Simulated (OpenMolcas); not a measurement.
**Tb²⁺ among point charges: CASSCF levels and susceptibility**

How does a field of 6 point charges split the states of Tb²⁺, and what χT follows?

Program: OpenMolcas 26.06. Level of theory: state-averaged CASSCF, spin-orbit coupling by RASSI with atomic mean-field integrals. These are calculated values, not measurements, unless marked.

## Step 1: Starting point

| Quantity | Value |
| --- | --- |
| Species | Tb²⁺ (terbium, Z = 65, 63 electrons) |
| Basis | ANO-RCC-VTZP [8s7p5d3f2g1h], 104 functions |
| Scalar Hamiltonian | DKH2, point nucleus |
| Inactive shells | 1s 2s 2p 3s 3p 3d 4s 4p 4d 5s 5p |
| Active space | 9 electrons in 7 orbitals (4f) |
| Some configurations of this space | 4f9 |
| Orbitals | optimised for the highest spin of each parity, averaged over all roots |

Outer shells as boxes (Hund's rule):

4f9
```
4f [↑↓][↑↓][↑ ][↑ ][↑ ][↑ ][↑ ]
```

The ion sits among 6 point charges of -2 e arranged as a trigonal antiprism (D3d), 2.77 Å from the ion, with a polar angle of 61.3° against the regular 54.74°.

The work runs as a chain of OpenMolcas steps in one folder; each step below is one input file. Labels, J, g values, rates, χT and fits are worked out afterwards by a script from the matrices that RASSI stores. The input lists half of the charges; inversion (Group=XYZ) makes the rest.

## Step 2: GATEWAY and SEWARD: basis and integrals

a.inp reads:

```
&GATEWAY
Coord
1

Tb 0.0 0.0 0.0
Basis=ANO-RCC-VTZP
Group=XYZ
NoMove
AngMom=0.0 0.0 0.0
AMFI
XField
3 Angstrom 0
0.000000 2.429785 1.330054 -2.000000
2.104256 -1.214893 1.330054 -2.000000
2.104256 1.214893 -1.330054 -2.000000
&SEWARD
```

Started as:

```console
$ OMP_NUM_THREADS=1 MOLCAS_MEM=2252 MOLCAS_PROJECT=a pymolcas a.inp > a.log
```

Standard output:

```text
Basis set label: TB.ANO-RCC...8S7P5D3F2G1H.

      Electronic valence basis set:
      ------------------
      Associated Effective Charge  65.000000 au
      Associated Actual Charge     65.000000 au
      Nuclear Model: Point charge

      Shell  nPrim  nBasis  Cartesian Spherical Contaminant
         s      25       8        X
         p      22       7        X
         d      15       5                 X
         f      11       3                 X
         g       4       2                 X
         h       2       1                 X
                  Relativistic Douglas-Kroll-Hess integrals:
                    - DKH order of Hamiltonian: 2
                    - DKH order of Properties : 0
                  Atomic mean-field integrals
```

## Step 3: CASSCF: sextets of odd parity, 21 roots

a.inp reads:

```
&RASSCF
FileOrb=start.orb
Symmetry=2
Spin=6
nActEl=9 0 0
Inactive=15 12
Ras2=0 7
CIRoot=21 21 1
SDav=21
CIMx=300
Iter=120 100
PrWF=0.3
OrbListing=Nothing
MaxOrb=0
>>> COPY $Project.JobIph JOB001
```

start.orb holds the contracted functions of the basis, ordered by shell, or the orbitals of the step before.

Standard output (excerpt; [...] marks lines left out):

```text
[...]
      Number of active orbitals                  7
[...]
      Spin quantum number                      2.5
[...]
      Active orbitals                            0   7
[...]
      Number of CSFs                            21
      Number of root(s) required                21
[...]
      Convergence after 11 iterations
[...]
      Natural orbitals and occupation numbers for root  1
      sym 2:   1.000000   1.204124   1.719806   1.076070   1.719806   1.204124   1.076070
      Natural orbitals and occupation numbers for root  2
      sym 2:   1.013151   1.626396   1.626396   1.360453   1.013151   1.360453   1.000000
      Natural orbitals and occupation numbers for root  3
      sym 2:   1.005988   1.616183   1.005988   1.000000   1.616183   1.377828   1.377828
::    RASSCF root number  1 Total energy: -11702.62574280
::    RASSCF root number  2 Total energy: -11702.62544753
::    RASSCF root number  3 Total energy: -11702.62544753
[...]
::    RASSCF root number 18 Total energy: -11702.59036898
::    RASSCF root number 19 Total energy: -11702.48020239
::    RASSCF root number 20 Total energy: -11702.48020238
::    RASSCF root number 21 Total energy: -11702.47269504
```

## Step 4: Reference wave functions, quartets of odd parity, 162 roots

a.inp reads:

```
&RASSCF
FileOrb=start.orb
Symmetry=2
Spin=4
nActEl=9 0 0
Inactive=15 12
Ras2=0 7
CIRoot=162 162 1
SDav=224
CIMx=300
Iter=120 100
PrWF=0.3
OrbListing=Nothing
MaxOrb=0
CIOnly
>>> COPY $Project.JobIph JOB002
```

Started as:

```console
$ OMP_NUM_THREADS=1 MOLCAS_MEM=2252 MOLCAS_PROJECT=a pymolcas a.inp > a.log
```

Standard output (excerpt; [...] marks lines left out):

```text
[...]
      Number of active orbitals                  7
[...]
      Spin quantum number                      1.5
[...]
      Active orbitals                            0   7
[...]
      Number of CSFs                           224
      Number of root(s) required               162
[...]
      Natural orbitals and occupation numbers for root  1
      sym 2:   1.010734   1.306542   1.353328   1.306542   1.412374   1.412374   1.198107
      Natural orbitals and occupation numbers for root  2
      sym 2:   1.026831   1.408681   1.443530   1.267495   1.393695   1.323796   1.135973
      Natural orbitals and occupation numbers for root  3
      sym 2:   1.026064   1.440675   1.146710   1.237472   1.375350   1.412681   1.361048
::    RASSCF root number  1 Total energy: -11702.52169593
::    RASSCF root number  2 Total energy: -11702.52160867
::    RASSCF root number  3 Total energy: -11702.52160867
[...]
::    RASSCF root number 27 Total energy: -11702.51882003
::    RASSCF root number 28 Total energy: -11702.51832629
::    RASSCF root number 29 Total energy: -11702.51826033
::    RASSCF root number 30 Total energy: -11702.51826033
```

CIOnly: the orbitals of an earlier block are kept, and only the CI is solved.

## Step 5: CASSCF: doublets of odd parity, 162 roots

a.inp reads:

```
&RASSCF
FileOrb=start.orb
Symmetry=2
Spin=2
nActEl=9 0 0
Inactive=15 12
Ras2=0 7
CIRoot=162 162 1
SDav=490
CIMx=300
Iter=120 100
PrWF=0.3
OrbListing=Nothing
MaxOrb=0
CIOnly
>>> COPY $Project.JobIph JOB003
```

Started as:

```console
$ OMP_NUM_THREADS=1 MOLCAS_MEM=2252 MOLCAS_PROJECT=a pymolcas a.inp > a.log
```

Standard output (excerpt; [...] marks lines left out):

```text
[...]
      Number of active orbitals                  7
[...]
      Spin quantum number                      0.5
[...]
      Active orbitals                            0   7
[...]
      Number of CSFs                           490
      Number of root(s) required               162
[...]
      Natural orbitals and occupation numbers for root  1
      sym 2:   1.552192   1.238719   1.317124   1.068683   1.317123   1.238716   1.267443
      Natural orbitals and occupation numbers for root  2
      sym 2:   1.502817   1.395219   1.369368   0.997462   1.259227   1.169194   1.306712
      Natural orbitals and occupation numbers for root  3
      sym 2:   1.505512   1.124266   1.388003   1.018551   1.371565   1.287963   1.304140
::    RASSCF root number  1 Total energy: -11702.46958382
::    RASSCF root number  2 Total energy: -11702.46956678
::    RASSCF root number  3 Total energy: -11702.46956678
[...]
::    RASSCF root number 27 Total energy: -11702.46159633
::    RASSCF root number 28 Total energy: -11702.46159633
::    RASSCF root number 29 Total energy: -11702.46125488
::    RASSCF root number 30 Total energy: -11702.46122562
```

CIOnly: the orbitals of an earlier block are kept, and only the CI is solved.

## Step 6: State interaction with spin-orbit coupling

a.inp reads:

```
&RASSI
NrOfJobIphs=3 21 108 40
1 2 3 4 5 6 7 8 9 10 11 12 13 14 15 16 17 18 19 20 21
1 2 3 4 5 6 7 8 9 10 11 12 13 14 15 16 17 18 19 20 21 22 23 24 25 26 27
28 29 30 31 32 33 34 35 36 37 38 39 40 41 42 43 44 45 46 47 48 49 50 51
52 53 54 55 56 57 58 59 60 61 62 63 64 65 66 67 68 69 70 71 72 73 74 75
76 77 78 79 80 81 82 83 84 85 86 87 88 89 90 91 92 93 94 95 96 97 98 99
100 101 102 103 104 105 106 107 108
1 2 3 4 5 6 7 8 9 10 11 12 13 14 15 16 17 18 19 20 21 22 23 24 25 26 27
28 29 30 31 32 33 34 35 36 37 38 39 40
IphNames
JOB001
JOB002
JOB003
EJob
SpinOrbit
DIPRint=1.0
SOCoupling=1000.0
Subsets=2
Property=9
'ANGMOM' 1 'ANGMOM' 2 'ANGMOM' 3 'MLTPL  1' 1 'MLTPL  1' 2 'MLTPL  1' 3
'AMFI' 1 'AMFI' 2 'AMFI' 3
SOProperty=3
'ANGMOM' 1 'ANGMOM' 2 'ANGMOM' 3
```

Standard output:

```text
SPIN-FREE ENERGIES:
  (Shifted by EMIN (a.u.) =     -11702.6257427993)

 SF State       Relative EMIN(au)   Rel lowest level(eV)    D:o, cm**(-1)      L_eff

     1             0.0000000000        0.0000000000              0.0000         5.0
     2             0.0002952674        0.0080346356             64.8037         5.0
     3             0.0002952725        0.0080347731             64.8048         5.0
     4             0.0011302034        0.0307544015            248.0510         5.0
     5             0.0011302049        0.0307544411            248.0513         5.0
     6             0.0023162903        0.0630294706            508.3670         5.0
     7             0.0024319332        0.0661762744            533.7476         5.0
     8             0.0041350714        0.1125210250            907.5433         5.0
     9             0.0041350714        0.1125210250            907.5433         5.0
    10             0.0070489556        0.1918118540           1547.0669         5.0
    11             0.0070489556        0.1918118540           1547.0669         5.0
    12             0.0328220381        0.8931331550           7203.6047         3.0
    13             0.0330663832        0.8997821245           7257.2323         3.0
    14             0.0337464873        0.9182886996           7406.4979         3.0
    15             0.0337464873        0.9182886996           7406.4979         3.0
    16             0.0348148330        0.9473598665           7640.9726         3.0
    17             0.0348148340        0.9473598945           7640.9729         3.0
    18             0.0353738212        0.9625707106           7763.6564         3.0
    22             0.1040468645        2.8312594181          22835.6472         6.0
    23             0.1041341306        2.8336340498          22854.7999         6.0
    24             0.1041341331        2.8336341176          22854.8005         6.0
    25             0.1043642136        2.8398949277          22905.2973         6.0
    26             0.1043642148        2.8398949588          22905.2976         6.0
    27             0.1045928372        2.8461160918          22955.4744         5.9
    28             0.1049438353        2.8556672353          23032.5096         6.0
    29             0.1052559112        2.8641592543          23101.0023         5.5
    30             0.1052559112        2.8641592543          23101.0023         5.5
    31             0.1055383814        2.8718456612          23162.9974         8.0
    32             0.1055834114        2.8730709881          23172.8803         8.8
    33             0.1055943911        2.8733697624          23175.2901         8.6
    34             0.1055943911        2.8733697624          23175.2901         8.6
    35             0.1057495329        2.8775913863          23209.3398         5.0
    36             0.1057495329        2.8775913863          23209.3398         5.0
    37             0.1058056065        2.8791172267          23221.6465         5.2
    38             0.1058301922        2.8797862374          23227.0424         8.6
    39             0.1058301922        2.8797862374          23227.0424         8.6
    40             0.1062026859        2.8899223059          23308.7953         5.9
    41             0.1062026864        2.8899223208          23308.7955         5.9
    42             0.1062554357        2.8913577021          23320.3726         5.3
    43             0.1063161540        2.8930099298          23333.6987         9.0
Eigenvalues of complex Hamiltonian:
   -----------------------------------
  (Shifted by EMIN (a.u.) =     -11702.6257427993)

 SO State       Relative EMIN(au)   Rel lowest level(eV)    D:o, cm**(-1)     J-value

     1            -0.0232639840        0.0000000000              0.0000         7.4
     2            -0.0232639840        0.0000000000              0.0000         7.4
     3            -0.0230577512        0.0056118799             45.2629         7.3
     4            -0.0230577512        0.0056118799             45.2629         7.3
     5            -0.0226490989        0.0167318769            134.9517         7.0
     6            -0.0226490989        0.0167318769            134.9517         7.0
     7            -0.0220308475        0.0335553540            270.6422         6.7
     8            -0.0220308475        0.0335553540            270.6422         6.7
     9            -0.0212282984        0.0553938270            446.7813         6.2
    10            -0.0212282984        0.0553938270            446.7813         6.2
    11            -0.0202015982        0.0833317624            672.1160         5.4
    12            -0.0202015982        0.0833317624            672.1160         5.4
    13            -0.0188261010        0.1207609478            974.0027         4.2
    14            -0.0188261010        0.1207609478            974.0027         4.2
    15            -0.0167706755        0.1766919241           1425.1165         2.3
    16            -0.0167706755        0.1766919241           1425.1165         2.3
    17            -0.0096781684        0.3696888762           2981.7419         6.5
    18            -0.0096781684        0.3696888762           2981.7419         6.5
    19            -0.0094760056        0.3751900056           3026.1115         6.3
    20            -0.0094760056        0.3751900056           3026.1115         6.3
    21            -0.0090617133        0.3864634726           3117.0381         6.0
    22            -0.0090617133        0.3864634726           3117.0381         6.0
    23            -0.0084131190        0.4041126223           3259.3881         5.5
    24            -0.0084131190        0.4041126223           3259.3881         5.5
    25            -0.0075101245        0.4286843546           3457.5725         4.8
    26            -0.0075101245        0.4286843546           3457.5725         4.8
    27            -0.0062910726        0.4618564461           3725.1235         3.8
    28            -0.0062910726        0.4618564461           3725.1235         3.8
    29            -0.0044707210        0.5113907376           4124.6445         2.2
    30            -0.0044707210        0.5113907376           4124.6445         2.2
    31             0.0002339922        0.6394125055           5157.2097         5.5
    32             0.0002339922        0.6394125055           5157.2097         5.5
    33             0.0004748881        0.6459676178           5210.0802         5.3
    34             0.0004748881        0.6459676178           5210.0802         5.3
    35             0.0009829677        0.6597931681           5321.5908         4.9
    36             0.0009829677        0.6597931681           5321.5908         4.9
    37             0.0017961629        0.6819213365           5500.0665         4.3
    38             0.0017961629        0.6819213365           5500.0665         4.3
    39             0.0029293875        0.7127579495           5748.7806         3.4
    40             0.0029293875        0.7127579495           5748.7806         3.4
    41             0.0046790665        0.7603691397           6132.7907         2.0
Weights of the five most important spin-orbit-free states for each spin-orbit state.

 SO State  Total energy (au)           Spin-free states, spin, and weights
 -------------------------------------------------------------------------------------------------------
    1        -0.023264       1 2.5  0.3670    2 2.5  0.2338    3 2.5  0.2337    4 2.5  0.0565    5 2.5  0.0565
    2        -0.023264       1 2.5  0.3670    2 2.5  0.2338    3 2.5  0.2337    4 2.5  0.0565    5 2.5  0.0565
    3        -0.023058       1 2.5  0.2605    3 2.5  0.2191    2 2.5  0.2191    4 2.5  0.1062    5 2.5  0.1062
    4        -0.023058       1 2.5  0.2605    3 2.5  0.2191    2 2.5  0.2191    4 2.5  0.1062    5 2.5  0.1062
    5        -0.022649       5 2.5  0.1788    4 2.5  0.1788    3 2.5  0.1777    2 2.5  0.1777    1 2.5  0.1040
    6        -0.022649       5 2.5  0.1788    4 2.5  0.1788    3 2.5  0.1777    2 2.5  0.1777    1 2.5  0.1040
    7        -0.022031       4 2.5  0.2150    5 2.5  0.2150    7 2.5  0.1567    6 2.5  0.1194    3 2.5  0.0950
    8        -0.022031       4 2.5  0.2150    5 2.5  0.2150    7 2.5  0.1567    6 2.5  0.1194    3 2.5  0.0950
    9        -0.021228       7 2.5  0.2312    6 2.5  0.2247    4 2.5  0.1516    5 2.5  0.1516    9 2.5  0.0841
   10        -0.021228       7 2.5  0.2312    6 2.5  0.2247    4 2.5  0.1516    5 2.5  0.1516    9 2.5  0.0841
   11        -0.020202       6 2.5  0.2403    7 2.5  0.2267    9 2.5  0.2018    8 2.5  0.2018   10 2.5  0.0292
   12        -0.020202       6 2.5  0.2403    7 2.5  0.2267    9 2.5  0.2018    8 2.5  0.2018   10 2.5  0.0292
```

Time for these steps: 78 s (1 thread of Arm Neoverse V2, shared host).

States without spin-orbit coupling:

```
state  degeneracy  E (cm-1)  free-ion L (%)
  6A2           1         0          H (99)
   6E           2        65          H (99)
   6E           2       248          H (99)
  6A1           1       508         H (100)
  6A2           1       534         H (100)
   6E           2       908         H (100)
   6E           2      1547         H (100)
  6A2           1      7204         F (100)
  6A1           1      7257         F (100)
   6E           2      7406          F (99)
   6E           2      7641          F (99)
  6A2           1      7764          F (99)
  4A1           1     22836          I (99)
   4E           2     22855          I (99)
   4E           2     22905          I (97)
  4A2           1     22955          I (93)
  4A1           1     23033          I (97)
   4E           2     23101          I (76)
  4A2           1     23163          M (74)
  4A1           1     23173          M (94)
   4E           2     23175          M (88)
   4E           2     23209          F (63)
  4A2           1     23222          F (69)
   4E           2     23227          M (89)
```

With spin-orbit coupling:

```
E (cm-1)  Degeneracy  Label  2S+1     J  abs mJ (%)                 g
     0.0           2   E1/2     6  7.49    1/2 (84)  1.31 10.51 10.51
    45.3           2   E3/2     6  7.49    3/2 (93)    0.00 0.00 4.62
   135.0           2   E1/2     6  7.49    5/2 (87)    1.41 1.41 6.41
   270.6           2   E1/2     6  7.49    7/2 (89)    1.54 1.54 8.99
   446.8           2   E3/2     6  7.49    9/2 (93)   0.00 0.00 11.72
   672.1           2   E1/2     6  7.49   11/2 (95)   0.00 0.00 14.46
   974.0           2   E1/2     6  7.49   13/2 (97)   0.00 0.00 17.22
    1425           2   E3/2     6  7.50   15/2 (99)   0.00 0.00 19.84
    2982           2   E1/2     6  6.49    1/2 (98)    1.33 8.98 8.98
    3026           2   E3/2     6  6.49    3/2 (99)    0.00 0.00 4.07
    3117           2   E1/2     6  6.48    5/2 (98)    0.56 0.56 6.61
    3259           2   E1/2     6  6.48    7/2 (98)    0.56 0.56 9.21
    3458           2   E3/2     6  6.48    9/2 (99)   0.00 0.00 11.75
    3725           2   E1/2     6  6.48   11/2 (99)   0.00 0.00 14.16
    4125           2   E1/2     6  6.50   13/2 (99)   0.00 0.00 16.36
    5157           2   E1/2     6  5.49    1/2 (99)    1.29 7.30 7.30
    5210           2   E3/2     6  5.48   3/2 (100)    0.00 0.00 3.90
    5322           2   E1/2     6  5.48    5/2 (99)    0.16 0.16 6.39
    5500           2   E1/2     6  5.48    7/2 (99)    0.16 0.16 8.79
    5749           2   E3/2     6  5.47    9/2 (99)   0.00 0.00 10.92
    6133           2   E1/2     6  5.51   11/2 (98)   0.00 0.00 12.72
    6832           2   E1/2     6  4.48    1/2 (97)    1.15 5.49 5.49
    6902           2   E3/2     6  4.48    3/2 (99)    0.00 0.00 3.62
    7056           2   E1/2     6  4.48    5/2 (97)    0.16 0.16 5.66
```

The table of states holds 24 of 109 computed; the rest, higher up, is left out. Principal g values are given for doublets only; a zero marks a field direction without first-order Zeeman splitting.

Powder χT (cm³ K/mol): 7.38 at 2 K, 8.01 at 5 K, 9.05 at 10 K, 10.71 at 20 K, 12.55 at 50 K, 13.31 at 100 K, 13.58 at 150 K, 13.72 at 200 K, 13.81 at 250 K, 13.87 at 300 K.

Orbitals of the lowest block (energies include the constant potential of the surroundings):

```
shell     space  energy (hartree)  mean occupation  ⟨r²⟩ (bohr²)
   1s  inactive        -1915.9464            2.000      0.000598
   2s  inactive         -320.7326            2.000       0.00980
   2p  inactive         -285.2984            6.000       0.00792
   3s  inactive          -71.6255            2.000        0.0650
   3p  inactive          -60.4035            6.000        0.0652
   3d  inactive          -45.4415           10.000        0.0549
   4s  inactive          -13.6148            2.000         0.332
   4p  inactive           -9.8114            6.000         0.374
   4d  inactive           -4.4074           10.000         0.456
   4f      RAS2                              9.000         0.948
   5s  inactive           -0.3318            2.000          2.07
   5p  inactive            0.6626            6.000          2.84
```

## Step 7: Results

| quantity | value |
| --- | --- |
| method | CASSCF |
| spin-free ground state | 6A2, 1-fold in its orbital part |
| first state of the same spin within the active space | 6E at 64.8 cm⁻¹ |
| lowest level | 2-fold E1/2, g = 1.31, 10.51, 10.51 |
| next level | 45.3 cm⁻¹ |
| χT at 300 K | 13.87 cm³ K/mol |
| effective moment at 300 K | 10.53 μB |

In words: The spin-free ground state (6A2) comes to 99 % from free-ion H terms and keeps the highest spin of the shell. The quartets, doublets rest on orbitals optimised for another spin in at least one step, which raises them against the optimised states. Not all states of the active space went into the spin-orbit step. High states of lower spin are left out of the spin-orbit mixing, and CASSCF puts spin-flip levels too high. This is an electrostatic model: the charges have no orbitals.
